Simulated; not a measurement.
# TiH+ (triplet): one geometry, many settings at distance Ti1–H2 = 2.086 Å

What do other methods and options give for TiH+ (triplet) at this geometry, and how long do they take?

Method: the settings change from run to run; program: unnamed code, Gaussian basis.

48 further runs of the same task are left out: 30 for a known fault of the program, 18 that didn't finish. Runs told in other sessions of the task aren't counted.

### 1 The geometry

The geometry derives from a PBE0/def2-TZVP stationary point (not a proven minimum). One bond is set to the value named and the two fragments are kept rigid.

2 atoms, charge 1, spin multiplicity 3.

Atoms are counted from 1 here; the program's logs count them from 0.

Bond lengths: Ti1–H2 2.086 Å.

### 2 CASCI(2,8)/def2-mTZVP

in.yaml reads:

```yaml
crystal:
  periodic: [false, false, false]
  atoms:
    - {symbol: Ti, position_ang: [0.000000, 0.000000, 0.000000]}
    - {symbol: H, position_ang: [0.000000, 0.000000, 2.086000]}
basis:
  gaussian: {orbitals: def2-mTZVP, point_charges: [{charge: -0.50, position_ang: [3.009, -0.528, 0.398]}]}
total_charge: 1
magnetization: {spin_polarized: false, initial_magnetization: 2}
correlation: {active_space: {window: {electrons: 2, orbitals: 8}, fixed_orbitals: true}}
accuracy: high
```

The run is started by

```sh
> dft run in.yaml --threads 1 --pin off --events-out ev --progress --plain --max-ram 2393MiB
```

What it wrote:

```text
Functional definition: HF
  name "HF"
  cite "Fock, Z. Phys. 61, 126 (1930) doi:10.1007/BF01340294"
  parent pbe
  exchange = exact_x
  correlation = 0
650 factors; integrals over basis functions are off by at most 4.3e-9 eV
mean field evaluation 1: about -23093.6556 eV, gradient 1.2e1 eV
mean field evaluation 2: about -23093.7531 eV, gradient 1.2e1 eV
mean field evaluation 4: about -23095.4452 eV, gradient 4.9e0 eV
mean field evaluation 8: about -23096.3189 eV, gradient 1.7e0 eV
mean field evaluation 16: about -23096.9377 eV, gradient 1.6e0 eV
mean field evaluation 32: about -23097.2017 eV, gradient 1.5e-3 eV
mean field evaluation 64: about -23097.2037 eV, gradient 8.7e-2 eV
mean field evaluation 96: about -23097.1697 eV, gradient 3.3e-1 eV
mean field evaluation 128: about -23097.2013 eV, gradient 3.1e-2 eV
mean field evaluation 160: about -23097.2018 eV, gradient 5.1e-3 eV
mean field evaluation 192: about -23096.7268 eV, gradient 1.1e0 eV
mean field evaluation 224: about -23097.2013 eV, gradient 1.0e-2 eV
mean field evaluation 256: about -23095.9070 eV, gradient 2.5e0 eV
mean field evaluation 288: about -23097.1398 eV, gradient 9.9e-2 eV
mean field -23097.20169803 eV, -848.8065065569 hartree, gradient 1.5e-8 eV, S^2 2.000000; 15 other end points of the search recorded, 0 dependent functions left out
reference -23097.20169803 eV, -848.8065065569 hartree; 12, 10 occupied and 24, 26 virtual orbitals, 650 factors
state -23097.20219643 eV, -848.8065248729 hartree
Total energy: -23097.20219643 eV, -848.8065248729 hartree
```

Wall time 3.3 s (1 thread of Arm Neoverse V1, shared host).

From the report: 64 determinants; active occupations 1.00, 1.00, 0.00, 0.00, 0.00, 0.00, 0.00, 0.00.

### 3 MP2 on UHF/def2-mTZVP

in.yaml reads:

```yaml
crystal:
  periodic: [false, false, false]
  atoms:
    - {symbol: Ti, position_ang: [0.000000, 0.000000, 0.000000]}
    - {symbol: H, position_ang: [0.000000, 0.000000, 2.086000]}
basis:
  gaussian: {orbitals: def2-mTZVP}
total_charge: 1
magnetization: {spin_polarized: true, initial_magnetization: 2}
correlation: {method: mp2, electrons: valence}
accuracy: high
scf: {lower_state_search: off}
```

The command is unchanged.

What it wrote, shortened:

```text
Functional definition: HF
  name "HF"
  cite "Fock, Z. Phys. 61, 126 (1930) doi:10.1007/BF01340294"
  parent pbe
[...]
650 factors; integrals over basis functions are off by at most 4.3e-9 eV
[...]
mean field -23094.74793900 eV, -848.7163325758 hartree, gradient 2.8e-8 eV, S^2 2.117694; 0 other end points of the search recorded, 0 dependent functions left out
5 core orbitals not correlated: weight in the atoms' cores, before any rotation towards them, 1.000 or more for the frozen orbitals, at most 0.000 for the correlated occupied ones
reference -23094.74793900 eV, -848.7163325758 hartree; 7, 5 occupied and 24, 26 virtual orbitals, 650 factors
second order -5.08683175 eV of doubles, -0.00000000 eV of singles
Total energy: -23099.83477075 eV, -848.9032701947 hartree
Checks for a lower state left out: stability, starts, cluster_reference, orbital_swaps, neighbouring_geometries, increment
```

Run time: 0.57 s. Hardware: 1 thread of Arm Neoverse V1, shared host.

From the report: ⟨S²⟩ of the determinant 2.118 (pure triplet: 2.00).

### 4 CCSD(T) on UHF/def2-TZVP

in.yaml reads:

```yaml
crystal:
  periodic: [false, false, false]
  atoms:
    - {symbol: Ti, position_ang: [0.000000, 0.000000, 0.000000]}
    - {symbol: H, position_ang: [0.000000, 0.000000, 2.086000]}
basis:
  gaussian: {orbitals: def2-TZVP}
total_charge: 1
magnetization: {spin_polarized: true, initial_magnetization: 2}
correlation: {method: ccsd_t, electrons: outside_noble_gas}
output: {forces: true}
```

Launched as before.

What it wrote, shortened:

```text
Functional definition: HF
  name "HF"
  cite "Fock, Z. Phys. 61, 126 (1930) doi:10.1007/BF01340294"
  parent pbe
[...]
450 factors; integrals over basis functions are off by at most 1.5e-3 eV
[...]
mean field -23094.93734571 eV, -848.7232931440 hartree, gradient 2.4e-6 eV, S^2 2.076710; 36 other end points of the search recorded, 0 dependent functions left out
determinant -23094.93734571 eV, -848.7232931440 hartree, with singles and doubles -23096.19532647 eV, -848.7695230841 hartree
determinant -23094.90432177 eV, -848.7220795368 hartree, with singles and doubles -23096.15795845 eV, -848.7681498350 hartree
determinant -23094.82758970 eV, -848.7192596849 hartree, with singles and doubles -23096.00256518 eV, -848.7624392374 hartree
determinant -23094.68484895 eV, -848.7140140592 hartree, with singles and doubles -23096.07554242 eV, -848.7651211015 hartree
[...]
determinant -23094.46317762 eV, -848.7058677881 hartree, with singles and doubles -23096.00362242 eV, -848.7624780903 hartree
9 core orbitals not correlated: weight in the atoms' cores, before any rotation towards them, 0.999 or more for the frozen orbitals, at most 0.000 for the correlated occupied ones
reference -23094.93734571 eV, -848.7232931440 hartree; 3, 1 occupied and 39, 41 virtual orbitals, 450 factors
second order -0.87212267 eV of doubles, -0.00000000 eV of singles
cycle   1  -1.27101354 eV  change    5.9e-7 eV  update   6.0e-6
[...]
cycle  10  -1.27100170 eV  change    1.7e-8 eV  update   3.3e-8
perturbative correction -0.02595166 eV, -0.0009537059 hartree
[...]
Total energy: -23096.23429906 eV, -848.7709553007 hartree
Atom 0 at     0.000000     0.000000     0.000000 Å, force     0.000000    -0.000000     1.994218 eV/Å
Atom 1 at     0.000000     0.000000     2.086000 Å, force    -0.000000     0.000000    -1.994218 eV/Å
Dipole moment:     0.000000    -0.000000    -0.918860 e Å
```

Run time: 22 s. Hardware: 1 thread of Arm Neoverse V1, shared host.

From the report: ⟨S²⟩ of the determinant 2.077 (pure triplet: 2.00); correlation -1.2970 eV; T1 0.055; largest double amplitude 0.07.

### 5 CCSDT on ROHF/def2-SVPD

in.yaml reads:

```yaml
crystal:
  periodic: [false, false, false]
  atoms:
    - {symbol: Ti, position_ang: [0.000000, 0.000000, 0.000000]}
    - {symbol: H, position_ang: [0.000000, 0.000000, 2.086000]}
basis:
  gaussian: {orbitals: def2-SVPD}
total_charge: 1
magnetization: {spin_polarized: false, initial_magnetization: 2}
correlation: {method: ccsdt, electrons: outside_noble_gas}
accuracy: high
scf: {lower_state_search: off}
```

The command is unchanged.

What it wrote, shortened:

```text
Functional definition: HF
  name "HF"
  cite "Fock, Z. Phys. 61, 126 (1930) doi:10.1007/BF01340294"
  parent pbe
[...]
816 factors; integrals over basis functions are off by at most 4.3e-9 eV
[...]
mean field -23091.85682769 eV, -848.6100861951 hartree, gradient 2.1e-8 eV, S^2 2.000000; 0 other end points of the search recorded, 0 dependent functions left out
9 core orbitals not correlated: weight in the atoms' cores, before any rotation towards them, 1.000 or more for the frozen orbitals, at most 0.000 for the correlated occupied ones
reference -23091.85682769 eV, -848.6100861951 hartree; 3, 1 occupied and 30, 32 virtual orbitals, 816 factors
second order -0.87476550 eV of doubles, -0.00477493 eV of singles
cycle   1  -1.09132622 eV  change   -2.1e-1 eV  update   5.3e-2
[...]
cycle  66  -1.33359784 eV  change   2.0e-10 eV  update  8.5e-11
Total energy: -23093.19042554 eV, -848.6590950117 hartree
Checks for a lower state left out: stability, starts, cluster_reference, orbital_swaps, neighbouring_geometries, increment
```

Run time: 9 s. Hardware: 1 thread of Arm Neoverse V1, shared host.

From the report: correlation -1.3336 eV; T1 0.083; largest double amplitude 0.47.

### 6 CCSDT on UHF/def2-SVP

in.yaml reads:

```yaml
crystal:
  periodic: [false, false, false]
  atoms:
    - {symbol: Ti, position_ang: [0.000000, 0.000000, 0.000000]}
    - {symbol: H, position_ang: [0.000000, 0.000000, 2.086000]}
basis:
  gaussian: {orbitals: def2-SVP}
total_charge: 1
magnetization: {spin_polarized: true, initial_magnetization: 2}
correlation: {method: ccsdt, electrons: outside_noble_gas}
accuracy: high
```

Launched as before.

What it wrote, shortened:

```text
Functional definition: HF
  name "HF"
  cite "Fock, Z. Phys. 61, 126 (1930) doi:10.1007/BF01340294"
  parent pbe
[...]
720 factors; integrals over basis functions are off by at most 3.8e-9 eV
[...]
mean field -23091.99714901 eV, -848.6152429082 hartree, gradient 2.4e-8 eV, S^2 2.071916; 22 other end points of the search recorded, 0 dependent functions left out
determinant -23091.99714901 eV, -848.6152429082 hartree, with singles and doubles -23093.12637805 eV, -848.6567413101 hartree
determinant -23091.96320809 eV, -848.6139956026 hartree, with singles and doubles -23093.08694868 eV, -848.6552923073 hartree
determinant -23091.88423132 eV, -848.6110932597 hartree, with singles and doubles -23092.91777319 eV, -848.6490752230 hartree
determinant -23091.74335950 eV, -848.6059163158 hartree, with singles and doubles -23092.99802532 eV, -848.6520244341 hartree
[...]
determinant -23091.96320809 eV, -848.6139956026 hartree, with singles and doubles -23093.10367806 eV, -848.6559071008 hartree
determinant -23091.88423132 eV, -848.6110932597 hartree, with singles and doubles -23092.93205744 eV, -848.6496001595 hartree
determinant -23091.74335950 eV, -848.6059163158 hartree, with singles and doubles -23093.07052641 eV, -848.6546888000 hartree
determinant -23091.52085519 eV, -848.5977394332 hartree, with singles and doubles -23092.93850887 eV, -848.6498372449 hartree
9 core orbitals not correlated: weight in the atoms' cores, before any rotation towards them, 0.999 or more for the frozen orbitals, at most 0.000 for the correlated occupied ones
reference -23091.99714901 eV, -848.6152429082 hartree; 3, 1 occupied and 24, 26 virtual orbitals, 720 factors
second order -0.76544240 eV of doubles, -0.00000000 eV of singles
cycle   1  -0.94971787 eV  change   -1.8e-1 eV  update   5.2e-2
[...]
cycle  66  -1.17577430 eV  change   5.9e-11 eV  update  1.1e-10
Total energy: -23093.17292331 eV, -848.6584518168 hartree
```

Run time: 16 s. Hardware: 1 thread of Arm Neoverse V1, shared host.

From the report: ⟨S²⟩ of the determinant 2.072 (pure triplet: 2.00); correlation -1.1758 eV; T1 0.058; largest double amplitude 0.08.

### 7 All runs side by side

```
                                        level         correlated  functions  energy (eV)    time
CASCI(2,8)/def2-mTZVP (beside a point charge)                            36  -23097.2022   3.3 s
                        MP2 on UHF/def2-mTZVP            valence         36  -23099.8348  0.57 s
                     CCSD(T) on UHF/def2-TZVP  outside noble gas         51  -23096.2343    22 s
                      CCSDT on ROHF/def2-SVPD  outside noble gas         42  -23093.1904     9 s
                        CCSDT on UHF/def2-SVP  outside noble gas         36  -23093.1729    16 s
```

### 8 Summary of results

| quantity | value |
| --- | --- |
| runs | 5 |
| quickest | MP2 on UHF/def2-mTZVP, 0.57 s |
| slowest | CCSD(T) on UHF/def2-TZVP, 22 s |

In words: Total energies in different bases, with other cores or another treatment of relativity can't be set against each other. CCSD(T) on UHF/def2-TZVP took 39 times as long as MP2 on UHF/def2-mTZVP; the jobs differ in more than the method.
